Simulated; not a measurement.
# Sn3Te (I4/mmm): equation of state

Aim: energy against volume of Sn3Te in PBEsol, for its equilibrium volume and stiffness.

Everything below comes from runs of the program. Logs are shortened: lines on timing, memory, paths and dates and some standing lists are left out, and cuts for length are marked.

### Step 1. The crystal as given

The structure is tetragonal, space group I4/mmm (No. 139). The conventional cell has a = 4.602 Å, b = 4.602 Å, c = 11.033 Å, α = 90.00°, β = 90.00°, γ = 90.00°. Around Te (site symmetry 4/mmm) lie 12 Sn at 3.25 to 3.59 Å. Sn (site symmetry 4/mmm) has 4 Te at 3.25 Å and 8 Sn at 3.59 Å as nearest neighbours. Sn (site symmetry -4m2) is surrounded by 8 Sn at 3.25 to 3.59 Å and 4 Te at 3.59 Å.

The cell comes from a database or a generator and needn't be the stable form of this composition.

### Step 2. Equation of state, PBEsol

Potentials or basis: all-electron LAPW, scalar-relativistic.

This step only gathers the single runs of the series.

What came out:

| Item | Value |
| --- | --- |
| Equilibrium volume | 27.33 Å³/atom (rough: see the caveat) |
| Bulk modulus at fixed shape and positions | 54 GPa (rough) |

Energy against volume, from the lowest point:
| volume (Å³/atom) | energy (meV/atom) |
| --- | --- |
| 27.453 | 0.00 |
| 28.037 | 2.81 |
| 28.621 | 9.25 |
| 29.205 | 18.88 |
| 29.789 | 31.32 |
| 30.373 | 46.26 |
| 30.958 | 63.40 |

Caveat: the minimum lies near or beyond the end of the volumes run; the cell was scaled at fixed shape and fractional positions, which overstates the stiffness of a crystal with free parameters, most of all of layers and chains.

The PBEsol equation of state behind this (4 atoms in its input) took 3.3 min of wall time on 2 threads of Arm Neoverse V1. The host was shared, and the program was a development build.
